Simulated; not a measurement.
**GaH3 (triplet): correlated methods under varied settings at distance Ga1–H2 = 2.576 Å**

Aim: run GaH3 (triplet) at one geometry under a spread of methods and options, and see what each costs and gives.

Method: the settings change from run to run; program: unnamed code, Gaussian basis.

13 further runs of the same task are left out: 9 that didn't finish, 4 set aside as unsound or not needed.

**1. What is computed**

The geometry derives from a PBE0/def2-TZVP stationary point (not a proven minimum). One bond is set to the value named and the two fragments are kept rigid. No spin-orbit coupling is included. The filled d shell of Ga may be among the frozen orbitals whatever the setting's name suggests; the logs give the count.

4 atoms, charge 0, spin multiplicity 3.

Atoms are counted from 1 here; the program's logs count them from 0.

Bond lengths: Ga1–H3 1.955 Å, Ga1–H4 1.955 Å, H3–H4 0.811 Å. Angles: H3–Ga1–H4 23.9°, Ga1–H3–H4 78.0°, Ga1–H4–H3 78.0°.

Coordinates:

```xyz
4
charge 0, multiplicity 3
Ga    0.0000    0.0408   -0.0414
H     0.0000   -2.4059   -0.8472
H     0.4054   -0.2071    1.8555
H    -0.4054   -0.2071    1.8555
```

**2. CASSCF(6,5)/cc-pVDZ**

Contents of in.yaml:

```yaml
crystal:
  periodic: [false, false, false]
  atoms:
    - {symbol: Ga, position_ang: [0.000000, 0.040769, -0.041399]}
    - {symbol: H, position_ang: [0.000000, -2.405947, -0.847224]}
    - {symbol: H, position_ang: [0.405418, -0.207115, 1.855477]}
    - {symbol: H, position_ang: [-0.405418, -0.207115, 1.855477]}
basis:
  gaussian: {orbitals: cc-pVDZ}
magnetization: {spin_polarized: false, initial_magnetization: 2}
hamiltonian: {pseudopotentials: {relativity: scalar}}
correlation: {active_space: {window: {electrons: 6, orbitals: 5}}}
```

Run with:

```bash
$ dft run in.yaml --threads 1 --pin off --events-out ev --progress --plain --max-ram 2393MiB
```

The program printed:

```text
Functional definition: HF
  name "HF"
  cite "Fock, Z. Phys. 61, 126 (1930) doi:10.1007/BF01340294"
  parent pbe
  exchange = exact_x
  correlation = 0
452 factors; integrals over basis functions are off by at most 9.7e-4 eV
mean field evaluation 1: about -52784.5322 eV, gradient 7.1e0 eV
mean field evaluation 2: about -52784.5334 eV, gradient 7.1e0 eV
mean field evaluation 4: about -52785.4763 eV, gradient 1.1e0 eV
mean field evaluation 8: about -52785.4974 eV, gradient 6.0e-4 eV
mean field evaluation 16: about -52784.8167 eV, gradient 6.4e0 eV
mean field evaluation 32: about -52784.3972 eV, gradient 1.7e0 eV
mean field -52785.49738895 eV, -1939.8312497486 hartree, gradient 1.8e-6 eV, S^2 2.000000; 5 other end points of the search recorded, 0 dependent functions left out
reference -52785.49738895 eV, -1939.8312497486 hartree; 18, 16 occupied and 24, 26 virtual orbitals, 452 factors
state -52785.99248477 eV, -1939.8494441846 hartree
Total energy: -52785.99248477 eV, -1939.8494441846 hartree
Relativity: scalar
```

It took 2.2 s on 1 thread of Arm Neoverse V2, shared host.

From the report: 100 determinants; active occupations 2.00, 1.98, 1.00, 1.00, 0.02.

**3. HF/cc-pVDZ**

Changes to in.yaml since step 2:

```diff
@@ -10,3 +10,3 @@
 magnetization: {spin_polarized: false, initial_magnetization: 2}
-hamiltonian: {pseudopotentials: {relativity: scalar}}
-correlation: {active_space: {window: {electrons: 6, orbitals: 5}}}
+hamiltonian: {xc: hf}
+output: {orbitals: {seedname: orbitals}}
```

Launched as before.

The program printed:

```text
Functional definition: HF
  name "HF"
  cite "Fock, Z. Phys. 61, 126 (1930) doi:10.1007/BF01340294"
  parent pbe
  exchange = exact_x
  correlation = 0
452 factors; integrals over basis functions are off by at most 9.7e-4 eV
mean field evaluation 1: about -52375.3056 eV, gradient 7.1e0 eV
mean field evaluation 2: about -52375.3187 eV, gradient 7.1e0 eV
mean field evaluation 4: about -52376.2465 eV, gradient 1.2e0 eV
mean field evaluation 8: about -52376.2779 eV, gradient 1.1e-3 eV
mean field evaluation 16: about -52375.0570 eV, gradient 4.3e0 eV
mean field evaluation 32: about -52375.2030 eV, gradient 7.2e-2 eV
mean field -52376.27791462 eV, -1924.7927114461 hartree, gradient 2.3e-5 eV, S^2 2.000000; 0 other end points of the search recorded, 0 dependent functions left out
reference -52376.27791462 eV, -1924.7927114461 hartree; 18, 16 occupied and 24, 26 virtual orbitals, 452 factors
Total energy: -52376.27791462 eV, -1924.7927114461 hartree
```

It took 0.39 s on 1 thread of Arm Neoverse V2, shared host.

**4. CCSD on UHF/cc-pVDZ**

Changes to in.yaml since step 3:

```diff
@@ -9,4 +9,3 @@
   gaussian: {orbitals: cc-pVDZ}
-magnetization: {spin_polarized: false, initial_magnetization: 2}
-hamiltonian: {xc: hf}
-output: {orbitals: {seedname: orbitals}}
+magnetization: {spin_polarized: true, initial_magnetization: 2}
+correlation: {method: ccsd, electrons: valence}
```

Same command.

The program printed:

```text
Functional definition: HF
  name "HF"
  cite "Fock, Z. Phys. 61, 126 (1930) doi:10.1007/BF01340294"
  parent pbe
  exchange = exact_x
  correlation = 0
452 factors; integrals over basis functions are off by at most 9.7e-4 eV
mean field evaluation 1: about -52375.3483 eV, gradient 6.5e0 eV
mean field evaluation 2: about -52375.3622 eV, gradient 6.5e0 eV
mean field evaluation 4: about -52376.3754 eV, gradient 1.2e0 eV
mean field evaluation 8: about -52376.4249 eV, gradient 9.8e-4 eV
mean field evaluation 16: about -52376.3661 eV, gradient 1.2e0 eV
mean field evaluation 32: about -52375.3824 eV, gradient 7.3e-1 eV
mean field evaluation 64: about -52373.8754 eV, gradient 8.1e-2 eV
mean field evaluation 96: about -52374.1955 eV, gradient 7.2e0 eV
mean field evaluation 128: about -52373.8754 eV, gradient 6.6e-3 eV
mean field evaluation 160: about -52371.6507 eV, gradient 8.9e0 eV
mean field evaluation 192: about -52372.8376 eV, gradient 3.3e0 eV
mean field -52376.42486511 eV, -1924.7981117769 hartree, gradient 1.1e-6 eV, S^2 2.071885; 5 other end points of the search recorded, 0 dependent functions left out
determinant -52376.42486511 eV, -1924.7981117769 hartree, with singles and doubles -52379.27445137 eV, -1924.9028321406 hartree
determinant -52375.28232855 eV, -1924.7561243326 hartree, with singles and doubles -52378.12360588 eV, -1924.8605393487 hartree
determinant -52373.87539577 eV, -1924.7044205068 hartree, with singles and doubles -52376.82864131 eV, -1924.8129502785 hartree
9 core orbitals not correlated: weight in the atoms' cores, before any rotation towards them, 1.000 or more for the frozen orbitals, at most 0.000 for the correlated occupied ones
reference -52376.42486511 eV, -1924.7981117769 hartree; 9, 7 occupied and 24, 26 virtual orbitals, 452 factors
second order -2.16814697 eV of doubles, -0.00000000 eV of singles
cycle   1  -2.84971628 eV  change   -1.3e-4 eV  update   2.9e-3
cycle   2  -2.85158765 eV  change   -1.9e-3 eV  update   2.4e-3
cycle   3  -2.85272503 eV  change   -1.1e-3 eV  update   1.1e-3
cycle   4  -2.85339646 eV  change   -6.7e-4 eV  update   5.6e-4
cycle   5  -2.85385793 eV  change   -4.6e-4 eV  update   2.0e-4
cycle   6  -2.85402982 eV  change   -1.7e-4 eV  update   7.7e-5
cycle   7  -2.85404247 eV  change   -1.3e-5 eV  update   3.9e-5
cycle   8  -2.85398858 eV  change    5.4e-5 eV  update   1.9e-5
cycle   9  -2.85397480 eV  change    1.4e-5 eV  update   7.7e-6
Total energy: -52379.27883992 eV, -1924.9029934165 hartree
```

It took 2 s on 1 thread of Arm Neoverse V2, shared host.

From the report: ⟨S²⟩ of the determinant 2.072 (pure triplet: 2.00); correlation -2.8540 eV; T1 0.017; largest double amplitude 0.10.

**5. CCSDT on ROHF/cc-pVDZ**

Changes to in.yaml since step 4:

```diff
@@ -9,3 +9,5 @@
   gaussian: {orbitals: cc-pVDZ}
-magnetization: {spin_polarized: true, initial_magnetization: 2}
-correlation: {method: ccsd, electrons: valence}
+magnetization: {spin_polarized: false, initial_magnetization: 2}
+correlation: {method: ccsdt, electrons: outside_noble_gas, diis_vectors: 1}
+scf: {omitted_lower_state_checks: [cluster_reference]}
+output: {forces: true}
```

Same command.

The program printed:

```text
Functional definition: HF
  name "HF"
  cite "Fock, Z. Phys. 61, 126 (1930) doi:10.1007/BF01340294"
  parent pbe
  exchange = exact_x
  correlation = 0
these checks for a lower state are left out or cut short: cluster_reference
809 factors; integrals over basis functions are off by at most 1.6e-7 eV
mean field evaluation 1: about -52375.3035 eV, gradient 7.1e0 eV
mean field evaluation 2: about -52375.3187 eV, gradient 7.1e0 eV
mean field evaluation 4: about -52376.2461 eV, gradient 1.2e0 eV
mean field evaluation 8: about -52376.2780 eV, gradient 1.1e-3 eV
mean field evaluation 16: about -52369.4943 eV, gradient 2.1e1 eV
mean field evaluation 32: about -52375.1676 eV, gradient 1.0e0 eV
mean field evaluation 64: about -52376.1063 eV, gradient 3.0e0 eV
mean field -52376.27800193 eV, -1924.7927146547 hartree, gradient 2.8e-6 eV, S^2 2.000000; 7 other end points of the search recorded, 0 dependent functions left out
14 core orbitals not correlated: weight in the atoms' cores, before any rotation towards them, 0.998 or more for the frozen orbitals, at most 0.002 for the correlated occupied ones
reference -52376.27800193 eV, -1924.7927146547 hartree; 4, 2 occupied and 24, 26 virtual orbitals, 809 factors
second order -1.79209017 eV of doubles, -0.05623448 eV of singles
cycle   1  -2.28188461 eV  change   -4.3e-1 eV  update   6.6e-2
cycle   2  -2.52539327 eV  change   -2.4e-1 eV  update   3.2e-2
cycle   3  -2.54874450 eV  change   -2.3e-2 eV  update   1.5e-2
cycle   4  -2.57007339 eV  change   -2.1e-2 eV  update   1.1e-2
cycle   5  -2.57401885 eV  change   -3.9e-3 eV  update   7.3e-3
cycle   6  -2.57657641 eV  change   -2.6e-3 eV  update   4.7e-3
cycle   7  -2.57671618 eV  change   -1.4e-4 eV  update   2.5e-3
cycle   8  -2.57711192 eV  change   -4.0e-4 eV  update   1.5e-3
cycle   9  -2.57721559 eV  change   -1.0e-4 eV  update   9.5e-4
cycle  10  -2.57741883 eV  change   -2.0e-4 eV  update   6.0e-4
cycle  11  -2.57741829 eV  change    5.4e-7 eV  update   4.2e-4
cycle  12  -2.57741343 eV  change    4.9e-6 eV  update   3.1e-4
cycle  13  -2.57729074 eV  change    1.2e-4 eV  update   2.4e-4
cycle  14  -2.57715968 eV  change    1.3e-4 eV  update   1.9e-4
cycle  15  -2.57698013 eV  change    1.8e-4 eV  update   1.5e-4
cycle  16  -2.57686345 eV  change    1.2e-4 eV  update   1.1e-4
cycle  17  -2.57678057 eV  change    8.3e-5 eV  update   7.3e-5
cycle  18  -2.57675067 eV  change    3.0e-5 eV  update   5.1e-5
cycle  19  -2.57672982 eV  change    2.1e-5 eV  update   3.6e-5
cycle  20  -2.57671940 eV  change    1.0e-5 eV  update   2.7e-5
cycle  21  -2.57670744 eV  change    1.2e-5 eV  update   2.1e-5
cycle  22  -2.57669831 eV  change    9.1e-6 eV  update   1.7e-5
cycle  23  -2.57668974 eV  change    8.6e-6 eV  update   1.3e-5
cycle  24  -2.57668435 eV  change    5.4e-6 eV  update   1.0e-5
cycle  25  -2.57667947 eV  change    4.9e-6 eV  update   8.2e-6
cycle  26  -2.57667556 eV  change    3.9e-6 eV  update   6.7e-6
cycle  27  -2.57667171 eV  change    3.9e-6 eV  update   5.4e-6
cycle  28  -2.57666878 eV  change    2.9e-6 eV  update   4.4e-6
cycle  29  -2.57666661 eV  change    2.2e-6 eV  update   3.4e-6
cycle  30  -2.57666505 eV  change    1.6e-6 eV  update   2.8e-6
cycle  31  -2.57666375 eV  change    1.3e-6 eV  update   2.2e-6
cycle  32  -2.57666253 eV  change    1.2e-6 eV  update   1.8e-6
cycle  33  -2.57666148 eV  change    1.0e-6 eV  update   1.5e-6
cycle  34  -2.57666078 eV  change    7.0e-7 eV  update   1.2e-6
cycle  35  -2.57666018 eV  change    6.0e-7 eV  update   9.3e-7
cycle  36  -2.57665983 eV  change    3.5e-7 eV  update   7.5e-7
cycle  37  -2.57665943 eV  change    4.0e-7 eV  update   6.2e-7
cycle  38  -2.57665911 eV  change    3.3e-7 eV  update   5.0e-7
cycle  39  -2.57665882 eV  change    2.9e-7 eV  update   4.1e-7
cycle  40  -2.57665863 eV  change    1.9e-7 eV  update   3.3e-7
cycle  41  -2.57665848 eV  change    1.5e-7 eV  update   2.6e-7
cycle  42  -2.57665835 eV  change    1.2e-7 eV  update   2.2e-7
the calculation of the forces begins
Total energy: -52378.85466029 eV, -1924.8874051027 hartree
Atom 0 at     0.000000     0.040769    -0.041399 Å, force     0.000000    -0.215565    -1.283195 eV/Å
Atom 1 at     0.000000    -2.405947    -0.847224 Å, force    -0.000000     0.386276     0.144170 eV/Å
Atom 2 at     0.405418    -0.207115     1.855477 Å, force    -0.150797    -0.085356     0.569513 eV/Å
Atom 3 at    -0.405418    -0.207115     1.855477 Å, force     0.150797    -0.085356     0.569513 eV/Å
Dipole moment:     0.000000     0.011857     0.205659 e Å
Checks for a lower state left out: cluster_reference
```

It took 11 s on 1 thread of Arm Neoverse V2, shared host.

From the report: correlation -2.5767 eV; T1 0.043; largest double amplitude 0.12.

**6. BCCD(T) on UHF/cc-pVDZ**

Changes to in.yaml since step 5:

```diff
@@ -9,5 +9,4 @@
   gaussian: {orbitals: cc-pVDZ}
-magnetization: {spin_polarized: false, initial_magnetization: 2}
-correlation: {method: ccsdt, electrons: outside_noble_gas, diis_vectors: 1}
-scf: {omitted_lower_state_checks: [cluster_reference]}
+magnetization: {spin_polarized: true, initial_magnetization: 2}
+correlation: {method: bccd_t, electrons: all}
 output: {forces: true}
```

The command is unchanged.

The program printed:

```text
Functional definition: HF
  name "HF"
  cite "Fock, Z. Phys. 61, 126 (1930) doi:10.1007/BF01340294"
  parent pbe
  exchange = exact_x
  correlation = 0
452 factors; integrals over basis functions are off by at most 9.7e-4 eV
mean field evaluation 1: about -52375.3483 eV, gradient 6.5e0 eV
mean field evaluation 2: about -52375.3622 eV, gradient 6.5e0 eV
mean field evaluation 4: about -52376.3754 eV, gradient 1.2e0 eV
mean field evaluation 8: about -52376.4249 eV, gradient 9.8e-4 eV
mean field evaluation 16: about -52376.3661 eV, gradient 1.2e0 eV
mean field evaluation 32: about -52375.3824 eV, gradient 7.3e-1 eV
mean field evaluation 64: about -52373.8754 eV, gradient 8.1e-2 eV
mean field evaluation 96: about -52374.1955 eV, gradient 7.2e0 eV
mean field evaluation 128: about -52373.8754 eV, gradient 6.6e-3 eV
mean field evaluation 160: about -52371.6507 eV, gradient 8.9e0 eV
mean field evaluation 192: about -52372.8376 eV, gradient 3.3e0 eV
mean field -52376.42486511 eV, -1924.7981117769 hartree, gradient 1.1e-6 eV, S^2 2.071885; 5 other end points of the search recorded, 0 dependent functions left out
determinant -52376.42486511 eV, -1924.7981117769 hartree, with singles and doubles -52379.46238002 eV, -1924.9097383910 hartree
determinant -52375.28232855 eV, -1924.7561243326 hartree, with singles and doubles -52378.31136382 eV, -1924.8674393257 hartree
determinant -52373.87539577 eV, -1924.7044205068 hartree, with singles and doubles -52377.01480269 eV, -1924.8197915831 hartree
reference -52376.42486511 eV, -1924.7981117769 hartree; 18, 16 occupied and 24, 26 virtual orbitals, 452 factors
second order -2.37397634 eV of doubles, -0.00000000 eV of singles
cycle   1  -3.03345886 eV  change    4.1e-3 eV  update   6.5e-3
cycle   2  -3.02955839 eV  change    3.9e-3 eV  update   3.2e-3
cycle   3  -3.03006037 eV  change   -5.0e-4 eV  update   2.1e-3
cycle   4  -3.03174448 eV  change   -1.7e-3 eV  update   1.3e-3
cycle   5  -3.03314963 eV  change   -1.4e-3 eV  update   8.1e-4
cycle   6  -3.03322556 eV  change   -7.6e-5 eV  update   4.7e-4
cycle   7  -3.03334260 eV  change   -1.2e-4 eV  update   2.8e-4
cycle   8  -3.03329218 eV  change    5.0e-5 eV  update   1.2e-4
cycle   9  -3.03326353 eV  change    2.9e-5 eV  update   4.3e-5
cycle  10  -3.03326739 eV  change   -3.9e-6 eV  update   1.8e-5
cycle  11  -3.03326523 eV  change    2.2e-6 eV  update   8.2e-6
cycle  12  -3.03326953 eV  change   -4.3e-6 eV  update   3.3e-6
cycle  13  -3.03327095 eV  change   -1.4e-6 eV  update   1.3e-6
cycle  14  -3.03327135 eV  change   -4.0e-7 eV  update   6.2e-7
cycle  15  -3.03327151 eV  change   -1.7e-7 eV  update   3.3e-7
perturbative correction -0.10621052 eV, -0.0039031645 hartree
the calculation of the forces begins
Total energy: -52379.56434714 eV, -1924.9134856135 hartree
Atom 0 at     0.000000     0.040769    -0.041399 Å, force    -0.000000    -0.219384    -1.198730 eV/Å
Atom 1 at     0.000000    -2.405947    -0.847224 Å, force    -0.000000     0.378983     0.141434 eV/Å
Atom 2 at     0.405418    -0.207115     1.855477 Å, force    -0.165983    -0.079800     0.528648 eV/Å
Atom 3 at    -0.405418    -0.207115     1.855477 Å, force     0.165983    -0.079800     0.528649 eV/Å
Dipole moment:     0.000000     0.004769     0.204268 e Å
```

It took 22 s on 1 thread of Arm Neoverse V2, shared host; peak memory 0.3 GiB.

From the report: ⟨S²⟩ of the determinant 2.072 (pure triplet: 2.00); correlation -3.1395 eV; largest double amplitude 0.10.

**7. All runs side by side**

Where basis and cores are those of an earlier FCI/cc-pVDZ run (-52378.8558 eV), and the state is the same kind, the miss against it is given.

```csv
level,correlated,functions,energy (eV),from FCI (meV),time
"CASSCF(6,5)/cc-pVDZ (relativity set)",,42,-52785.9925,,2.2 s
HF/cc-pVDZ,,42,-52376.2779,2577.9,0.39 s
CCSD on UHF/cc-pVDZ,valence,42,-52379.2788,,2 s
CCSDT on ROHF/cc-pVDZ,outside noble gas,42,-52378.8547,1.2,11 s
BCCD(T) on UHF/cc-pVDZ,all,42,-52379.5643,,22 s
```

**8. Results**

| quantity | value |
| --- | --- |
| runs | 5 |
| quickest | HF/cc-pVDZ, 0.39 s |
| slowest | BCCD(T) on UHF/cc-pVDZ, 22 s |

**Reading.** Total energies in different bases, with other cores or another treatment of relativity can't be set against each other. BCCD(T) on UHF/cc-pVDZ took 56 times as long as HF/cc-pVDZ; the jobs differ in more than the method. Hartree-Fock, CASSCF and CASCI lack dynamic correlation by design.
